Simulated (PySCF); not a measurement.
# B2AsH5 (SMILES B[AsH]B): B3LYP/aug-cc-pVDZ (density fitting)

What is the vertical ionisation energy of B2AsH5 at B3LYP/aug-cc-pVDZ (density fitting)? The job is set up through a Python script.

Program for the calculation: PySCF 2.14.0.

2 further runs of the same task are left out: 2 set aside as unsound or not needed.

## (1) The system as given

The species is B2AsH5 (8 atoms), meant as a singlet with charge 0. SMILES: `B[AsH]B`. Geometry: a GFN2-xTB relaxation, a rough one for these elements and not checked as a minimum.

Bond lengths: B1–As2 1.936 Å, As2–B3 1.937 Å, B1–H4 1.172 Å, B1–H5 1.173 Å, As2–H6 1.508 Å, B3–H7 1.171 Å, B3–H8 1.173 Å. Angles: B1–As2–B3 95.3°, B1–As2–H6 101.5°, B3–As2–H6 103.0°, As2–B1–H4 119.7°, As2–B1–H5 121.4°, As2–B3–H7 122.5°, As2–B3–H8 118.7°, H4–B1–H5 118.7°, H7–B3–H8 118.6°.

## (2) A single-point energy at B3LYP/aug-cc-pVDZ (density fitting)

input.py

```python
from pyscf import gto, dft
from pyscf import df

mol = gto.Mole()
mol.atom = '''
B   -1.345750   0.189430  -0.503590
As  -0.258030   0.024450   1.089140
B    1.334000  -0.563510   0.156460
H   -1.553640  -0.755850  -1.165360
H   -1.881040   1.196560  -0.775850
H    0.044040   1.469210   1.396960
H    2.316300   0.074030   0.124470
H    1.344120  -1.634330  -0.322220
'''
mol.charge = 0
mol.max_memory = 1860
mol.basis = 'aug-cc-pvdz'
mol.verbose = 4
mol.build()

myscf = dft.RKS(mol, xc='b3lyp')
myscf = myscf.density_fit(auxbasis=df.aug_etb(mol, beta=2.0))
myscf.conv_tol = 1e-10
myscf.grids.level = 4
myscf.kernel()
if not myscf.converged:
    myscf = myscf.newton().run(myscf.mo_coeff, myscf.mo_occ)

energy = myscf.e_tot
print('E = %.10f Eh' % energy)
```

Started as:

```
$ OMP_NUM_THREADS=1 python input.py
```

The program printed:

```text
PySCF version 2.14.0

[INPUT] num. atoms = 8
[INPUT] num. electrons = 48
[INPUT] charge = 0
[INPUT] spin (= nelec alpha-beta = 2S) = 0
[INPUT] symmetry False subgroup None
[INPUT] Mole.unit = angstrom
[INPUT] Symbol           X                Y                Z      unit          X                Y                Z       unit  Magmom
[INPUT]  1 B     -1.345750000000   0.189430000000  -0.503590000000 AA   -2.543098932133   0.357970819776  -0.951647179070 Bohr   0.0
[INPUT]  2 As    -0.258030000000   0.024450000000   1.089140000000 AA   -0.487606031922   0.046203803746   2.058176311309 Bohr   0.0
[INPUT]  3 B      1.334000000000  -0.563510000000   0.156460000000 AA    2.520894650170  -1.064879568454   0.295666549449 Bohr   0.0
[INPUT]  4 H     -1.553640000000  -0.755850000000  -1.165360000000 AA   -2.935954096169  -1.428349491253  -2.202211236523 Bohr   0.0
[INPUT]  5 H     -1.881040000000   1.196560000000  -0.775850000000 AA   -3.554650429352   2.261170691610  -1.466144013744 Bohr   0.0
[INPUT]  6 H      0.044040000000   1.469210000000   1.396960000000 AA    0.083223538526   2.776404519472   2.639871806972 Bohr   0.0
[INPUT]  7 H      2.316300000000   0.074030000000   0.124470000000 AA    4.377172622330   0.139896425002   0.235214210725 Bohr   0.0
[INPUT]  8 H      1.344120000000  -1.634330000000  -0.322220000000 AA    2.540018678550  -3.088436097160  -0.608907551857 Bohr   0.0

nuclear repulsion = 147.77663298291
number of shells = 50
number of NR pGTOs = 211
number of NR cGTOs = 127
basis = aug-cc-pvdz
ecp = {}
ETB for As: l = 0, exps = 0.082304 * 2^n , n = 0..20
ETB for As: l = 1, exps = 0.07174233717965982 * 2^n , n = 0..18
ETB for As: l = 2, exps = 0.062536 * 2^n , n = 0..16
ETB for As: l = 3, exps = 0.11611529442756453 * 2^n , n = 0..13
ETB for As: l = 4, exps = 0.2156 * 2^n , n = 0..9
ETB for B: l = 0, exps = 0.0621 * 2^n , n = 0..14
ETB for B: l = 1, exps = 0.05434589220907133 * 2^n , n = 0..11
ETB for B: l = 2, exps = 0.04756 * 2^n , n = 0..9
ETB for B: l = 3, exps = 0.09272997357920469 * 2^n , n = 0..4
ETB for B: l = 4, exps = 0.1808 * 2^n , n = 0..2
ETB for H: l = 0, exps = 0.05948 * 2^n , n = 0..8
ETB for H: l = 1, exps = 0.129512007165359 * 2^n , n = 0..5
ETB for H: l = 2, exps = 0.282 * 2^n , n = 0..2

******** <class 'pyscf.df.df_jk.DFRKS'> ********
method = DFRKS
initial guess = minao
damping factor = 0
level_shift factor = 0
DIIS = <class 'pyscf.scf.diis.CDIIS'>
diis_start_cycle = 1
diis_space = 8
diis_damp = 0
SCF conv_tol = 1e-10
SCF conv_tol_grad = None
SCF max_cycles = 50
direct_scf = False
XC library pyscf.dft.libxc version 7.0.0
    S. Lehtola, C. Steigemann, M. J.T. Oliveira, and M. A.L. Marques.,  SoftwareX 7, 1–5 (2018)
XC functionals = b3lyp
    P. J. Stephens, F. J. Devlin, C. F. Chabalowski, and M. J. Frisch.,  J. Phys. Chem. 98, 11623 (1994)
radial grids:
    Treutler-Ahlrichs [JCP 102, 346 (1995); DOI:10.1063/1.469408] (M4) radial grids

becke partition: Becke, JCP 88, 2547 (1988); DOI:10.1063/1.454033
pruning grids: <function nwchem_prune>
grids dens level: 4
symmetrized grids: False
atomic radii adjust function: <function treutler_atomic_radii_adjust>
small_rho_cutoff = 0
Set gradient conv threshold to 1e-05
Initial guess from minao.
tot grids = 164936
******** <class 'pyscf.df.df.DF'> ********
auxbasis = {'As': [[0, [np.float64(86301.999104), 1]], [0, [np.float64(43150.999552), 1]], [0, [np.float64(21575.499776), 1]], [0, [np.float64(10787.749888), 1]], [0, [np.float64(5393.874944), 1]], [0, [np.float64(2696.937472), 1]], [0, [np.float64(1348.468736), 1]], [0, [np.float64(674.234368), 1]], [0, [np.float64(337.117184), 1]], [0, [np.float64(168.558592), 1]], [0, [np.float64(84.279296), 1]], [0, [np.float64(42.139648), 1]], [0, [np.float64(21.069824), 1]], [0, [np.float64(10.534912), 1]], [0, [np.float64(5.267456), 1]], [0, [np.float64(2.633728), 1]], [0, [np.float64(1.316864), 1]], [0, [np.float64(0.658432), 1]], [0, [np.float64(0.329216), 1]], [0, [np.float64(0.164608), 1]], [0, [np.float64(0.082304), 1]], [1, [np.float64(18806.823237624743), 1]], [1, [np.float64(9403.411618812372), 1]], [1, [np.float64(4701.705809406186), 1]], [1, [np.float64(2350.852904703093), 1]], [1, [np.float64(1175.4264523515465), 1]], [1, [np.float64(587.7132261757732), 1]], [1, [np.float64(293.8566130878866), 1]], [1, [np.float64(146.9283065439433), 1]], [1, [np.float64(73.46415327197165), 1]], [1, [np.float64(36.73207663598583), 1]], [1, [np.float64(18.366038317992913), 1]], [1, [np.float64(9.183019158996457), 1]], [1, [np.float64(4.591509579498228), 1]], [1, [np.float64(2.295754789749114), 1]], [1, [np.float64(1.147877394874557), 1]], [1, [np.float64(0.5739386974372785), 1]], [1, [np.float64(0.28696934871863927), 1]], [1, [np.float64(0.14348467435931964), 1]], [1, [np.float64(0.07174233717965982), 1]], [2, [np.float64(4098.359296), 1]], [2, [np.float64(2049.179648), 1]], [2, [np.float64(1024.589824), 1]], [2, [np.float64(512.294912), 1]], [2, [np.float64(256.147456), 1]], [2, [np.float64(128.073728), 1]], [2, [np.float64(64.036864), 1]], [2, [np.float64(32.018432), 1]], [2, [np.float64(16.009216), 1]], [2, [np.float64(8.004608), 1]], [2, [np.float64(4.002304), 1]], [2, [np.float64(2.001152), 1]], [2, [np.float64(1.000576), 1]], [2, [np.float64(0.500288), 1]], [2, [np.float64(0.250144), 1]], [2, [np.float64(0.125072), 1]], [2, [np.float64(0.062536), 1]], [3, [np.float64(951.2164919506087), 1]], [3, [np.float64(475.6082459753043), 1]], [3, [np.float64(237.80412298765216), 1]], [3, [np.float64(118.90206149382608), 1]], [3, [np.float64(59.45103074691304), 1]], [3, [np.float64(29.72551537345652), 1]], [3, [np.float64(14.86275768672826), 1]], [3, [np.float64(7.43137884336413), 1]], [3, [np.float64(3.715689421682065), 1]], [3, [np.float64(1.8578447108410325), 1]], [3, [np.float64(0.9289223554205163), 1]], [3, [np.float64(0.46446117771025813), 1]], [3, [np.float64(0.23223058885512907), 1]], [3, [np.float64(0.11611529442756453), 1]], [4, [np.float64(110.3872), 1]], [4, [np.float64(55.1936), 1]], [4, [np.float64(27.5968), 1]], [4, [np.float64(13.7984), 1]], [4, [np.float64(6.8992), 1]], [4, [np.float64(3.4496), 1]], [4, [np.float64(1.7248), 1]], [4, [np.float64(0.8624), 1]], [4, [np.float64(0.4312), 1]], [4, [np.float64(0.2156), 1]]], 'B': [[0, [np.float64(1017.4464), 1]], [0, [np.float64(508.7232), 1]], [0, [np.float64(254.3616), 1]], [0, [np.float64(127.1808), 1]], [0, [np.float64(63.5904), 1]], [0, [np.float64(31.7952), 1]], [0, [np.float64(15.8976), 1]], [0, [np.float64(7.9488), 1]], [0, [np.float64(3.9744), 1]], [0, [np.float64(1.9872), 1]], [0, [np.float64(0.9936), 1]], [0, [np.float64(0.4968), 1]], [0, [np.float64(0.2484), 1]], [0, [np.float64(0.1242), 1]], [0, [np.float64(0.0621), 1]], [1, [np.float64(111.30038724417808), 1]], [1, [np.float64(55.65019362208904), 1]], [1, [np.float64(27.82509681104452), 1]], [1, [np.float64(13.91254840552226), 1]], [1, [np.float64(6.95627420276113), 1]], [1, [np.float64(3.478137101380565), 1]], [1, [np.float64(1.7390685506902825), 1]], [1, [np.float64(0.8695342753451413), 1]], [1, [np.float64(0.43476713767257064), 1]], [1, [np.float64(0.21738356883628532), 1]], [1, [np.float64(0.10869178441814266), 1]], [1, [np.float64(0.05434589220907133), 1]], [2, [np.float64(24.35072), 1]], [2, [np.float64(12.17536), 1]], [2, [np.float64(6.08768), 1]], [2, [np.float64(3.04384), 1]], [2, [np.float64(1.52192), 1]], [2, [np.float64(0.76096), 1]], [2, [np.float64(0.38048), 1]], [2, [np.float64(0.19024), 1]], [2, [np.float64(0.09512), 1]], [2, [np.float64(0.04756), 1]], [3, [np.float64(1.483679577267275), 1]], [3, [np.float64(0.7418397886336375), 1]], [3, [np.float64(0.37091989431681877), 1]], [3, [np.float64(0.18545994715840938), 1]], [3, [np.float64(0.09272997357920469), 1]], [4, [np.float64(0.7232), 1]], [4, [np.float64(0.3616), 1]], [4, [np.float64(0.1808), 1]]], 'H': [[0, [np.float64(15.22688), 1]], [0, [np.float64(7.61344), 1]], [0, [np.float64(3.80672), 1]], [0, [np.float64(1.90336), 1]], [0, [np.float64(0.95168), 1]], [0, [np.float64(0.47584), 1]], [0, [np.float64(0.23792), 1]], [0, [np.float64(0.11896), 1]], [0, [np.float64(0.05948), 1]], [1, [np.float64(4.144384229291488), 1]], [1, [np.float64(2.072192114645744), 1]], [1, [np.float64(1.036096057322872), 1]], [1, [np.float64(0.518048028661436), 1]], [1, [np.float64(0.259024014330718), 1]], [1, [np.float64(0.129512007165359), 1]], [2, [np.float64(1.128), 1]], [2, [np.float64(0.564), 1]], [2, [np.float64(0.282), 1]]]}
init E= -2287.88979460728
  HOMO = -0.302625767053951  LUMO = -0.145268207449105  gap/eV = 4.28192
cycle= 1 E= -2288.54674070575  delta_E= -0.657  |g|= 0.157  |ddm|= 6.14
  HOMO = -0.264215260714738  LUMO = -0.0708473037826498  gap/eV = 5.26181
cycle= 2 E= -2288.55066159947  delta_E= -0.00392  |g|= 0.123  |ddm|= 1.28
  HOMO = -0.276579777489304  LUMO = -0.0906924492815531  gap/eV = 5.05825
cycle= 3 E= -2288.5561486437  delta_E= -0.00549  |g|= 0.0402  |ddm|= 0.382
  HOMO = -0.28063329163958  LUMO = -0.0907166585818855  gap/eV = 5.16789
cycle= 4 E= -2288.55677223537  delta_E= -0.000624  |g|= 0.0108  |ddm|= 0.0704
  HOMO = -0.278659504742888  LUMO = -0.0896812358591408  gap/eV = 5.14236
cycle= 5 E= -2288.55681426513  delta_E= -4.2e-05  |g|= 0.00208  |ddm|= 0.028
  HOMO = -0.278797612632665  LUMO = -0.0896563497003036  gap/eV = 5.14680
cycle= 6 E= -2288.55681550295  delta_E= -1.24e-06  |g|= 0.000461  |ddm|= 0.00505
  HOMO = -0.278790948089711  LUMO = -0.089658361224183  gap/eV = 5.14656
cycle= 7 E= -2288.55681557781  delta_E= -7.49e-08  |g|= 0.000158  |ddm|= 0.00133
  HOMO = -0.27878496057794  LUMO = -0.089657011721274  gap/eV = 5.14643
cycle= 8 E= -2288.55681558781  delta_E= -9.99e-09  |g|= 2.35e-05  |ddm|= 0.000363
  HOMO = -0.278783948594896  LUMO = -0.0896563283928122  gap/eV = 5.14642
cycle= 9 E= -2288.55681558804  delta_E= -2.34e-10  |g|= 6.57e-06  |ddm|= 7.88e-05
  HOMO = -0.278784376799095  LUMO = -0.0896565157729987  gap/eV = 5.14643
cycle= 10 E= -2288.55681558807  delta_E= -3.23e-11  |g|= 1.4e-06  |ddm|= 1.57e-05
  HOMO = -0.27878401419076  LUMO = -0.0896563773145984  gap/eV = 5.14643
Extra cycle  E= -2288.55681558807  delta_E= 3.18e-12  |g|= 1.16e-06  |ddm|= 5.74e-06
converged SCF energy = -2288.55681558807
E = -2288.5568155881 Eh
```

It took 21 s on 1 thread of Arm Neoverse V1, shared host; peak memory 0.54 GiB.

## (3) The doublet cation, same level

calc.py

```python
from pyscf import gto, dft
from pyscf import df

system = gto.Mole()
system.atom = [
    ('B', (-1.345750, 0.189430, -0.503590)),
    ('As', (-0.258030, 0.024450, 1.089140)),
    ('B', (1.334000, -0.563510, 0.156460)),
    ('H', (-1.553640, -0.755850, -1.165360)),
    ('H', (-1.881040, 1.196560, -0.775850)),
    ('H', (0.044040, 1.469210, 1.396960)),
    ('H', (2.316300, 0.074030, 0.124470)),
    ('H', (1.344120, -1.634330, -0.322220)),
]
system.basis = 'aug-cc-pvdz'
system.spin = 1
system.max_memory = 1860
system.verbose = 3
system.charge = 1
system.build()

calc0 = dft.UKS(system)
calc0.xc = 'b3lyp'
calc0 = calc0.density_fit(auxbasis=df.aug_etb(system, beta=2.0))
calc0.grids.level = 4
calc0.conv_tol = 1e-10
calc0.kernel()
if not calc0.converged:
    calc0 = calc0.newton().run(calc0.mo_coeff, calc0.mo_occ)

energy = calc0.e_tot
print('E = %.10f Eh' % energy)
```

Started as:

```
$ OMP_NUM_THREADS=1 python calc.py
```

The program printed:

```text
WARN: HOMO -0.302625767053949 >= LUMO -0.30262576705395

converged SCF energy = -2288.19193870306  <S^2> = 0.75383061  2S+1 = 2.003827
E = -2288.1919387031 Eh
```

Run time: 47 s. Hardware: 1 thread of Arm Neoverse V1, shared host; peak memory 0.55 GiB.

## (4) Summary of results

At B3LYP/aug-cc-pVDZ (density fitting):

| quantity | value |
| --- | --- |
| singlet B2AsH5: total energy | -2288.55682 Eh |
| singlet B2AsH5: dipole moment | 0.33 D |
| singlet B2AsH5: HOMO energy | -7.59 eV |
| singlet B2AsH5: LUMO energy | -2.44 eV |
| singlet B2AsH5: HOMO–LUMO gap | 5.15 eV |
| doublet cation: total energy | -2288.19194 Eh |
| doublet cation: HOMO energy (highest over α and β) | -14.80 eV |
| doublet cation: LUMO energy (lowest over α and β) | -12.30 eV |
| doublet cation: ⟨S²⟩ | 0.754 |
| vertical ionisation energy (to the doublet cation) | 9.929 eV |

What this shows: Removing an electron at fixed nuclei costs 9.93 eV (958 kJ/mol). The negative HOMO energy of the first species, 7.59 eV, lies 2.34 eV below that difference.
